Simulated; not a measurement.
# The first electron to leave Lr⁶⁺

Aim: remove one electron from each of the outer sub-shells of Lr⁶⁺ ([Rn] 5f11) in turn, let the ion relax, and find the cheapest removal. The parent's configuration is the lowest that an earlier search found at this level.

Method: scalar-relativistic Kohn-Sham, LDA (Slater exchange, Perdew-Wang correlation), spin-polarised, spherical densities, finite nucleus; open shells are filled with parallel spins first. Code: a radial shooting solver on a logarithmic mesh, Libxc functionals.

4 further runs of the same task are left out: 4 set aside as unsound or not needed.

### Step 1. The system

| Item | Value |
| --- | --- |
| element | lawrencium (Z = 103) |
| charge | +6 |
| electrons | 97 |
| configuration | [Rn] 5f11 |
| nuclear rms radius | 5.9465 fm |

The outer shells:

Lr⁶⁺
```
[Rn] core
5f [↑↓][↑↓][↑↓][↑↓][↑ ][↑ ][↑ ]
```

In the logs a row gives level, spin channel, occupation and eigenvalue; Etot, Ekin, Encl (electron-nucleus), Eh (Hartree) and Exc are energies, all in hartree; err is the last residual, it the number of iterations.

### Step 2. The parent, Lr⁶⁺

The parent was computed earlier with the same settings: E = -37465.526326 hartree. Its outer levels (eV):

```tsv
level	occupation	energy (eV)
5d up	5	-245.04
5d down	5	-242.95
6s up	1	-150.58
6s down	1	-148.99
6p up	3	-104.35
6p down	3	-103.24
5f up	7	-95.189
5f down	4	-93.210
```

### Step 3. Remove 5f: [Rn] 5f10

Settings of this run:

```text
Z 103
configuration [Rn] 5f10
relativity scalar-relativistic
functional lda,pw
spin polarised
nucleus finite rms 5.9465 fm
c 137.035999084
```

What it wrote:

```text
1s      1   1.0000       -5650.13014869
2s      1   1.0000       -1108.89782401
2p      1   3.0000        -879.65448103
3s      1   1.0000        -292.77042959
3p      1   3.0000        -230.70716065
3d      1   5.0000        -185.98312643
4s      1   1.0000         -82.24778902
4p      1   3.0000         -62.06809368
4d      1   5.0000         -45.03540396
4f      1   7.0000         -28.14544521
5s      1   1.0000         -22.39962681
5p      1   3.0000         -15.81747324
5d      1   5.0000          -9.83926213
5f      1   7.0000          -4.28230065
6s      1   1.0000          -6.25228622
6p      1   3.0000          -4.48647063
1s      2   1.0000       -5650.13021212
2s      2   1.0000       -1108.89588759
2p      2   3.0000        -879.65250356
3s      2   1.0000        -292.74223550
3p      2   3.0000        -230.67722113
3d      2   5.0000        -185.95840648
4s      2   1.0000         -82.22711233
4p      2   3.0000         -62.04880979
4d      2   5.0000         -45.01405368
4f      2   7.0000         -28.11608290
5s      2   1.0000         -22.31764486
5p      2   3.0000         -15.71927568
5d      2   5.0000          -9.73300679
5f      2   3.0000          -4.18120354
6s      2   1.0000          -6.17267042
6p      2   3.0000          -4.43040784
Etot -37461.72436958404
Ekin 46553.00152609019
Encl -96775.24902798422
Eh 13320.569511756581
Exc -560.0463794465954
err 1.4945270548714246e-08
it 14
```

E − E(parent) = 103.46 eV.

### Step 4. Remove 6p: [Hg] 5f11 6p5

Settings, as their differences from step 3:

```diff
@@ -1,3 +1,3 @@
 Z 103
-configuration [Rn] 5f10
+configuration [Hg] 5f11 6p5
 relativity scalar-relativistic
```

What it wrote:

```text
1s      1   1.0000       -5649.97609763
2s      1   1.0000       -1108.71604755
2p      1   3.0000        -879.47377516
3s      1   1.0000        -292.55950747
3p      1   3.0000        -230.49599200
3d      1   5.0000        -185.77297855
4s      1   1.0000         -82.04491803
4p      1   3.0000         -61.86709582
4d      1   5.0000         -44.83438626
4f      1   7.0000         -27.94006834
5s      1   1.0000         -22.20358282
5p      1   3.0000         -15.62929332
5d      1   5.0000          -9.66603134
5f      1   7.0000          -4.14702760
6s      1   1.0000          -6.16881426
6p      1   3.0000          -4.43474962
1s      2   1.0000       -5649.97346451
2s      2   1.0000       -1108.71308509
2p      2   3.0000        -879.47028989
3s      2   1.0000        -292.53742684
3p      2   3.0000        -230.47254847
3d      2   5.0000        -185.75340794
4s      2   1.0000         -82.02754800
4p      2   3.0000         -61.85060181
4d      2   5.0000         -44.81626966
4f      2   7.0000         -27.91621341
5s      2   1.0000         -22.13931439
5p      2   3.0000         -15.55281784
5d      2   5.0000          -9.58136610
5f      2   4.0000          -4.05849455
6s      2   1.0000          -6.08377484
6p      2   2.0000          -4.36275921
Etot -37461.45299338648
Ekin 46551.95949443924
Encl -96790.59779093115
Eh 13337.54705779616
Exc -560.3617546907328
err 1.2341928183886418e-08
it 14
```

E − E(parent) = 110.84 eV.

### Step 5. Remove 6s: [Xe] 4f14 5d10 5f11 6s1 6p6

Settings of this run:

```text
Z 103
configuration [Xe] 4f14 5d10 5f11 6s1 6p6
relativity scalar-relativistic
functional lda,pw
spin polarised
nucleus finite rms 5.9465 fm
c 137.035999084
```

What it wrote:

```text
1s      1   1.0000       -5650.06388330
2s      1   1.0000       -1108.79875394
2p      1   3.0000        -879.55552697
3s      1   1.0000        -292.64044225
3p      1   3.0000        -230.57675581
3d      1   5.0000        -185.85378429
4s      1   1.0000         -82.12665336
4p      1   3.0000         -61.94885821
4d      1   5.0000         -44.91612070
4f      1   7.0000         -28.02156769
5s      1   1.0000         -22.28363787
5p      1   3.0000         -15.70887936
5d      1   5.0000          -9.74381439
5f      1   7.0000          -4.21470817
6s      1   1.0000          -6.22172708
6p      1   3.0000          -4.47091832
1s      2   1.0000       -5650.05873195
2s      2   1.0000       -1108.79455749
2p      2   3.0000        -879.55155528
3s      2   1.0000        -292.61723081
3p      2   3.0000        -230.55229727
3d      2   5.0000        -185.83321343
4s      2   1.0000         -82.10789763
4p      2   3.0000         -61.93076226
4d      2   5.0000         -44.89624310
4f      2   7.0000         -27.99596914
5s      2   1.0000         -22.21659202
5p      2   3.0000         -15.62805495
5d      2   5.0000          -9.65251587
5f      2   4.0000          -4.11949929
6s      2   0.0000          -6.13208739
6p      2   3.0000          -4.40286543
Etot -37459.72888562359
Ekin 46548.56712475499
Encl -96778.35152574281
Eh 13330.275383686967
Exc -560.2198683227369
err 1.5222890446516407e-08
it 14
```

E − E(parent) = 157.76 eV.

### Step 6. Remove 5d: [Xe] 4f14 5d9 5f11 6s2 6p6

Settings of this run:

```text
Z 103
configuration [Xe] 4f14 5d9 5f11 6s2 6p6
relativity scalar-relativistic
functional lda,pw
spin polarised
nucleus finite rms 5.9465 fm
c 137.035999084
```

What it wrote:

```text
1s      1   1.0000       -5650.34799381
2s      1   1.0000       -1109.10659828
2p      1   3.0000        -879.86371201
3s      1   1.0000        -292.91411728
3p      1   3.0000        -230.84921000
3d      1   5.0000        -186.13251157
4s      1   1.0000         -82.38323172
4p      1   3.0000         -62.20216671
4d      1   5.0000         -45.16944566
4f      1   7.0000         -28.27386289
5s      1   1.0000         -22.50602649
5p      1   3.0000         -15.91058709
5d      1   5.0000          -9.91679460
5f      1   7.0000          -4.33333105
6s      1   1.0000          -6.27472236
6p      1   3.0000          -4.49886855
1s      2   1.0000       -5650.34749336
2s      2   1.0000       -1109.09472608
2p      2   3.0000        -879.85264205
3s      2   1.0000        -292.88634379
3p      2   3.0000        -230.81986455
3d      2   5.0000        -186.10488382
4s      2   1.0000         -82.35700999
4p      2   3.0000         -62.17724627
4d      2   5.0000         -45.14151865
4f      2   7.0000         -28.23975905
5s      2   1.0000         -22.40947066
5p      2   3.0000         -15.79909188
5d      2   4.0000          -9.80113381
5f      2   4.0000          -4.23021520
6s      2   1.0000          -6.20279997
6p      2   3.0000          -4.45039427
Etot -37456.17726826481
Ekin 46547.18861706394
Encl -96753.17111798274
Eh 13309.591057792342
Exc -559.7858251383494
err 5.821793465849303e-09
it 15
```

E − E(parent) = 254.40 eV.

### Step 7. Summary of results

```tsv
case	final configuration	Δ-SCF (eV)	−ε of the level emptied (eV)
remove 5f	[Rn] 5f10	103.46	93.210
remove 6p	[Hg] 5f11 6p5	110.84	103.24
remove 6s	[Xe] 4f14 5d10 5f11 6s1 6p6	157.76	148.99
remove 5d	[Xe] 4f14 5d9 5f11 6s2 6p6	254.40	242.95
```

**Reading.** The 5f electron leaves first, at 103.46 eV; the next cheapest, 6p, costs 110.84 eV. 5f is also the highest occupied level of the parent. NIST lists 96 eV (theoretical), between the same two configurations. Open shells are spherical and high-spin; term and fine-structure splittings are not resolved. Spin-orbit splitting is averaged out at the scalar-relativistic level.

Run times: 5 timed runs behind this took 0.34 to 0.35 s of wall time each (median 0.34 s), on one thread (processor not recorded).
